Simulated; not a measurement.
# AsH2+ (singlet): one geometry, many settings at distance As1–H3 = 4.041 Å, part 2 of 2

Gaussian basis; the settings change from run to run.

## Step 7: MRCISD+Q(relaxed)(2,2)/def2-SVP

in.yaml

```yaml
crystal:
  periodic: [false, false, false]
  atoms:
    - {symbol: As, position_ang: [0.000000, -0.051171, -0.023456]}
    - {symbol: H, position_ang: [0.000000, 1.021528, -1.114355]}
    - {symbol: H, position_ang: [0.000000, 2.782103, 2.857904]}
basis:
  gaussian: {orbitals: def2-SVP, point_charges: [{charge: -0.50, position_ang: [4.732, -0.964, -0.320]}]}
total_charge: 1
correlation: {method: fic_mrcisd_q_relaxed, electrons: outside_noble_gas, active_space: {window: {electrons: 2, orbitals: 2}}}
scf: {lower_state_search: off}
```

Started as:

```
dft run in.yaml --threads 1 --pin off --events-out ev --progress --plain --max-ram 2393MiB
```

The program printed:

```text
Functional definition: HF
  name "HF"
  cite "Fock, Z. Phys. 61, 126 (1930) doi:10.1007/BF01340294"
  parent pbe
  exchange = exact_x
  correlation = 0
these checks for a lower state are left out or cut short: stability, starts, cluster_reference, orbital_swaps, neighbouring_geometries, increment
421 factors; integrals over basis functions are off by at most 9.4e-4 eV
mean field evaluation 1: about -60802.9525 eV, gradient 1.3e1 eV
mean field evaluation 2: about -60802.9556 eV, gradient 1.3e1 eV
mean field evaluation 4: about -60805.2715 eV, gradient 3.9e0 eV
mean field evaluation 8: about -60805.3318 eV, gradient 1.5e-1 eV
mean field -60805.33275397 eV, -2234.5547633737 hartree, gradient 8.9e-6 eV, S^2 0.000000; 0 other end points of the search recorded, 0 dependent functions left out
reference -60805.33275397 eV, -2234.5547633737 hartree; 17, 17 occupied and 25, 25 virtual orbitals, 421 factors
state -60809.22098803 eV, -2234.6976533399 hartree
contracted CI cycle   1: correlation 0.00000000 eV, 0.0000000000 hartree, residual 1.08e1 eV
contracted CI cycle   2: correlation -2.35077916 eV, -0.0863895408 hartree, residual 1.80e0 eV
contracted CI cycle   3: correlation -2.42512391 eV, -0.0891216599 hartree, residual 5.18e-1 eV
contracted CI cycle   4: correlation -2.43057579 eV, -0.0893220128 hartree, residual 1.61e-1 eV
contracted CI cycle   5: correlation -2.43108669 eV, -0.0893407879 hartree, residual 7.74e-2 eV
contracted CI cycle   6: correlation -2.43121705 eV, -0.0893455786 hartree, residual 2.74e-2 eV
contracted CI cycle   7: correlation -2.43123432 eV, -0.0893462134 hartree, residual 1.06e-2 eV
contracted CI cycle   8: correlation -2.43123727 eV, -0.0893463218 hartree, residual 4.54e-3 eV
contracted CI cycle   9: correlation -2.43123774 eV, -0.0893463389 hartree, residual 1.50e-3 eV
contracted CI cycle  10: correlation -2.43123778 eV, -0.0893463403 hartree, residual 3.81e-4 eV
state -60809.22098803 eV, -2234.6976533399 hartree; corrected -60811.81161979 eV, -2234.7928573010 hartree
Total energy: -60811.81161979 eV, -2234.7928573010 hartree
Checks for a lower state left out: stability, starts, cluster_reference, orbital_swaps, neighbouring_geometries, increment
```

It took 0.66 s on 1 thread of Arm Neoverse V1, shared host.

From the report: 4 determinants; active occupations 1.11, 0.89.

## Step 8: CASSCF(2,4)/6-31G*

in.yaml

```yaml
crystal:
  periodic: [false, false, false]
  atoms:
    - {symbol: As, position_ang: [0.000000, -0.051171, -0.023456]}
    - {symbol: H, position_ang: [0.000000, 1.021528, -1.114355]}
    - {symbol: H, position_ang: [0.000000, 2.782103, 2.857904]}
basis:
  gaussian: {orbitals: "6-31G*"}
total_charge: 1
correlation: {active_space: {window: {electrons: 2, orbitals: 4}}}
```

Same command.

The program printed:

```text
Functional definition: HF
  name "HF"
  cite "Fock, Z. Phys. 61, 126 (1930) doi:10.1007/BF01340294"
  parent pbe
  exchange = exact_x
  correlation = 0
396 factors; integrals over basis functions are off by at most 5.5e-4 eV
mean field evaluation 1: about -60801.1981 eV, gradient 1.4e1 eV
mean field evaluation 2: about -60801.1980 eV, gradient 1.4e1 eV
mean field evaluation 4: about -60803.3398 eV, gradient 3.6e0 eV
mean field evaluation 8: about -60803.4733 eV, gradient 2.8e-1 eV
mean field evaluation 16: about -60799.5279 eV, gradient 7.5e0 eV
mean field evaluation 32: about -60802.4298 eV, gradient 1.2e-6 eV
mean field evaluation 64: about -60802.9916 eV, gradient 1.6e0 eV
mean field -60803.47321105 eV, -2234.4864264316 hartree, gradient 1.3e-6 eV, S^2 0.000000; 8 other end points of the search recorded, 0 dependent functions left out
reference -60803.47321105 eV, -2234.4864264316 hartree; 17, 17 occupied and 22, 22 virtual orbitals, 396 factors
state -60807.25623862 eV, -2234.6254501306 hartree
Total energy: -60807.25623862 eV, -2234.6254501306 hartree
```

Wall time 13 s (1 thread of Arm Neoverse V1, shared host).

From the report: 16 determinants; active occupations 1.12, 0.88, 0.00, 0.00.

## Step 9: CASCI(6,5)/STO-3G

in.yaml, as its differences from that of step 8:

```diff
@@ -7,4 +7,5 @@
 basis:
-  gaussian: {orbitals: "6-31G*"}
+  gaussian: {orbitals: STO-3G}
 total_charge: 1
-correlation: {active_space: {window: {electrons: 2, orbitals: 4}}}
+correlation: {active_space: {window: {electrons: 6, orbitals: 5}, fixed_orbitals: true}}
+output: {forces: true}
```

The command is unchanged.

The program printed:

```text
Functional definition: HF
  name "HF"
  cite "Fock, Z. Phys. 61, 126 (1930) doi:10.1007/BF01340294"
  parent pbe
  exchange = exact_x
  correlation = 0
193 factors; integrals over basis functions are off by at most 7.9e-6 eV
mean field evaluation 1: about -60130.2899 eV, gradient 5.5e0 eV
mean field evaluation 2: about -60130.2908 eV, gradient 5.5e0 eV
mean field evaluation 4: about -60131.9138 eV, gradient 6.8e0 eV
mean field evaluation 8: about -60132.5809 eV, gradient 4.8e0 eV
mean field evaluation 16: about -60132.0026 eV, gradient 6.4e0 eV
mean field evaluation 32: about -60132.3422 eV, gradient 3.4e0 eV
mean field -60132.84353308 eV, -2209.8412403355 hartree, gradient 8.5e-7 eV, S^2 0.000000; 3 other end points of the search recorded, 0 dependent functions left out
reference -60132.84353308 eV, -2209.8412403355 hartree; 17, 17 occupied and 3, 3 virtual orbitals, 193 factors
state -60138.51595147 eV, -2210.0496978664 hartree
the calculation of the forces begins
Total energy: -60138.51595147 eV, -2210.0496978664 hartree
Atom 0 at     0.000000    -0.051171    -0.023456 Å, force     0.000000     0.635473    -0.598812 eV/Å
Atom 1 at     0.000000     1.021528    -1.114355 Å, force    -0.000000    -0.616200     0.613391 eV/Å
Atom 2 at     0.000000     2.782103     2.857904 Å, force    -0.000000    -0.019273    -0.014579 eV/Å
Dipole moment:    -0.000000     0.067372    -0.282122 e Å
```

It took 0.18 s on 1 thread of Arm Neoverse V1, shared host.

From the report: 52 determinants; active occupations 2.00, 1.96, 1.04, 0.96, 0.04.

## Step 10: MP2 on RHF/cc-pVDZ

in.yaml, as its differences from that of step 9:

```diff
@@ -7,5 +7,5 @@
 basis:
-  gaussian: {orbitals: STO-3G}
+  gaussian: {orbitals: cc-pVDZ}
 total_charge: 1
-correlation: {active_space: {window: {electrons: 6, orbitals: 5}, fixed_orbitals: true}}
-output: {forces: true}
+magnetization: {spin_polarized: false}
+correlation: {method: mp2, electrons: valence}
```

Launched as before.

The program printed:

```text
Functional definition: HF
  name "HF"
  cite "Fock, Z. Phys. 61, 126 (1930) doi:10.1007/BF01340294"
  parent pbe
  exchange = exact_x
  correlation = 0
416 factors; integrals over basis functions are off by at most 1.0e-3 eV
mean field evaluation 1: about -60808.4902 eV, gradient 1.1e1 eV
mean field evaluation 2: about -60808.4914 eV, gradient 1.1e1 eV
mean field evaluation 4: about -60810.6375 eV, gradient 3.8e0 eV
mean field evaluation 8: about -60810.7081 eV, gradient 6.4e-2 eV
mean field evaluation 16: about -60807.2246 eV, gradient 1.5e1 eV
mean field evaluation 32: about -60808.1607 eV, gradient 4.3e-4 eV
mean field evaluation 64: about -60807.6715 eV, gradient 1.1e1 eV
mean field -60810.70695858 eV, -2234.7522617504 hartree, gradient 2.4e-6 eV, S^2 0.000000; 8 other end points of the search recorded, 0 dependent functions left out; unrestricted orbitals would lower it
unrestricted determinant -60814.58055501 eV, -2234.8946137935 hartree, S^2 1.0101
9 core orbitals not correlated: weight in the atoms' cores, before any rotation towards them, 1.000 or more for the frozen orbitals, at most 0.000 for the correlated occupied ones
reference -60810.70695858 eV, -2234.7522617504 hartree; 8, 8 occupied and 20, 20 virtual orbitals, 416 factors
second order -4.64304030 eV of doubles, -0.00000000 eV of singles
Total energy: -60815.34999888 eV, -2234.9228903341 hartree
```

It took 1 s on 1 thread of Arm Neoverse V1, shared host.

## Step 11: The runs in one table

Where basis and cores are those of an earlier FCI/cc-pVDZ run (-60816.9945 eV), and the records show the same count of frozen orbitals and kind of state, the miss against it is given; a blank cell means that this couldn't be shown. † marks a result that the program doubts.

| level | correlated | functions | energy (eV) | from FCI (meV) | time |
| --- | --- | --- | --- | --- | --- |
| MRCISD+Q(8,5)/STO-3G † | valence | 20 | -60139.1453 |  | 0.6 s |
| CISD/STO-3G (beside a point charge) | outside noble gas | 20 | -60134.5570 |  | 0.18 s |
| CISDT/cc-pVDZ | outside noble gas | 37 | -60816.2558 | 738.7 | 1.4 s |
| HF/def2-SVPD |  | 54 | -60807.8449 |  | 2.7 s |
| NEVPT2(2,4)/cc-pVDZ (excited root 2 of an average) | outside noble gas | 37 | -60811.2745 |  | 1.9 s |
| MRCISD+Q(relaxed)(2,2)/def2-SVP (beside a point charge) | outside noble gas | 42 | -60811.8116 |  | 0.66 s |
| CASSCF(2,4)/6-31G* |  | 39 | -60807.2562 |  | 13 s |
| CASCI(6,5)/STO-3G |  | 20 | -60138.5160 |  | 0.18 s |
| MP2 on RHF/cc-pVDZ | valence | 37 | -60815.3500 |  | 1 s |

## Step 12: Results

This closing draws on all 2 parts.

```
quantity                                        value
    runs                                            9
quickest  CISD/STO-3G (beside a point charge), 0.18 s
 slowest                     CASSCF(2,4)/6-31G*, 13 s
```

Total energies in different bases, with other cores or another treatment of relativity can't be set against each other. «valence» and «outside noble gas» are the program's key words; the logs give how many orbitals each freezes, and for Ga to Kr the 3d shell needn't follow the word's plain sense. CASSCF(2,4)/6-31G* took 72 times as long as CISD/STO-3G (beside a point charge); the jobs differ in more than the method.
